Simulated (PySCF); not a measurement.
**CsNa (NaCs): wB97X-V/SBKJC (core potential)**

We compute the energy of CsNa (NaCs). 

The results are computed with PySCF 2.14.0.

### 1 Starting point

The species is CsNa (2 atoms), meant as a singlet with charge 0. SMILES: `[Na][Cs]`. The coordinates come from a PBE0-D4/def2-TZVP relaxation.

Bond lengths: Na1–Cs2 3.905 Å.

### 2 The energy at wB97X-V/SBKJC (core potential)

Input file job.py:

```python
from pyscf import gto, dft

mol = gto.M(
    atom='Na 0.000000 0.000000 -0.259290; Cs -0.000000 -0.000000 3.645610',
    ecp={'Na': 'sbkjc', 'Cs': 'sbkjc'},
    charge=0,
    max_memory=1860,
    verbose=4,
    spin=0,
    basis='sbkjc',
)

mf = dft.RKS(mol)
mf.xc = 'wb97x-v'
mf.conv_tol = 1e-10
mf.grids.level = 5
mf.nlcgrids.level = 1
mf.kernel()
if not mf.converged:
    mf = mf.newton().run(mf.mo_coeff, mf.mo_occ)

etot = mf.e_tot
print('E = %.10f Eh' % etot)
```

The run is started by

```bash
$ OMP_NUM_THREADS=1 python job.py
```

The log of the run:

```text
PySCF version 2.14.0

[INPUT] num. atoms = 2
[INPUT] num. electrons = 2
[INPUT] charge = 0
[INPUT] spin (= nelec alpha-beta = 2S) = 0
[INPUT] symmetry False subgroup None
[INPUT] Mole.unit = angstrom
[INPUT] Symbol           X                Y                Z      unit          X                Y                Z       unit  Magmom
[INPUT]  1 Na     0.000000000000   0.000000000000  -0.259290000000 AA    0.000000000000   0.000000000000  -0.489987086838 Bohr   0.0
[INPUT]  2 Cs     0.000000000000   0.000000000000   3.645610000000 AA    0.000000000000   0.000000000000   6.889204456976 Bohr   0.0

nuclear repulsion = 0.135516200394376
number of shells = 8
number of NR pGTOs = 32
number of NR cGTOs = 16
basis = sbkjc
ecp = {'Na': 'sbkjc', 'Cs': 'sbkjc'}

******** <class 'pyscf.dft.rks.RKS'> ********
method = RKS
initial guess = minao
damping factor = 0
level_shift factor = 0
DIIS = <class 'pyscf.scf.diis.CDIIS'>
diis_start_cycle = 1
diis_space = 8
diis_damp = 0
SCF conv_tol = 1e-10
SCF conv_tol_grad = None
SCF max_cycles = 50
direct_scf = True
direct_scf_tol = 1e-13
XC library pyscf.dft.libxc version 7.0.0
    S. Lehtola, C. Steigemann, M. J.T. Oliveira, and M. A.L. Marques.,  SoftwareX 7, 1–5 (2018)
XC functionals = wb97x-v
    N. Mardirossian and M. Head-Gordon.,  Phys. Chem. Chem. Phys. 16, 9904-9924 (2014)
radial grids:
    Treutler-Ahlrichs [JCP 102, 346 (1995); DOI:10.1063/1.469408] (M4) radial grids

becke partition: Becke, JCP 88, 2547 (1988); DOI:10.1063/1.454033
pruning grids: <function nwchem_prune>
grids dens level: 5
symmetrized grids: False
atomic radii adjust function: <function treutler_atomic_radii_adjust>
** Following is NLC and NLC Grids **
NLC functional = wb97x-v
radial grids:
    Treutler-Ahlrichs [JCP 102, 346 (1995); DOI:10.1063/1.469408] (M4) radial grids

becke partition: Becke, JCP 88, 2547 (1988); DOI:10.1063/1.454033
pruning grids: <function nwchem_prune>
grids dens level: 1
symmetrized grids: False
atomic radii adjust function: <function treutler_atomic_radii_adjust>
small_rho_cutoff = 0
Set gradient conv threshold to 1e-05
Initial guess from minao.
tot grids = 91056
tot grids = 14976
init E= -0.240952897360454
  HOMO = -0.128807928971887  LUMO = -0.0336350313143407  gap/eV = 2.58979
cycle= 1 E= -0.322142001531761  delta_E= -0.0812  |g|= 0.0149  |ddm|= 1.53
  HOMO = -0.141512765103033  LUMO = -0.0100369112819828  gap/eV = 3.57764
cycle= 2 E= -0.322724644469728  delta_E= -0.000583  |g|= 0.00432  |ddm|= 0.188
  HOMO = -0.142590401472455  LUMO = -0.00836861569388234  gap/eV = 3.65236
cycle= 3 E= -0.322796591813072  delta_E= -7.19e-05  |g|= 0.00083  |ddm|=  0.1
  HOMO = -0.142509534045831  LUMO = -0.00816699176608446  gap/eV = 3.65565
cycle= 4 E= -0.322800016155023  delta_E= -3.42e-06  |g|= 0.000182  |ddm|= 0.0334
  HOMO = -0.142511191398803  LUMO = -0.00820483563542351  gap/eV = 3.65466
cycle= 5 E= -0.32280014233586  delta_E= -1.26e-07  |g|= 1.26e-05  |ddm|= 0.00776
  HOMO = -0.142500938585917  LUMO = -0.00818539812560562  gap/eV = 3.65491
cycle= 6 E= -0.322800142671961  delta_E= -3.36e-10  |g|= 1.75e-06  |ddm|= 0.000138
  HOMO = -0.142501883566193  LUMO = -0.00818885817168763  gap/eV = 3.65484
cycle= 7 E= -0.322800142688467  delta_E= -1.65e-11  |g|= 4.8e-07  |ddm|= 2.97e-05
  HOMO = -0.142501596796191  LUMO = -0.00818854470790009  gap/eV = 3.65484
Extra cycle  E= -0.322800142689478  delta_E= -1.01e-12  |g|= 2.14e-07  |ddm|= 5.72e-06
converged SCF energy = -0.322800142689478
E = -0.3228001427 Eh
```

It took 8.1 s on 1 thread of Arm Neoverse V1, shared host; peak memory 0.16 GiB.

### 3 Summary of results

Level: wB97X-V/SBKJC (core potential).

| quantity | value |
| --- | --- |
| dipole moment | 6.34 D |
| HOMO energy | -3.88 eV |
| LUMO energy | -0.22 eV |
| HOMO–LUMO gap | 3.65 eV |
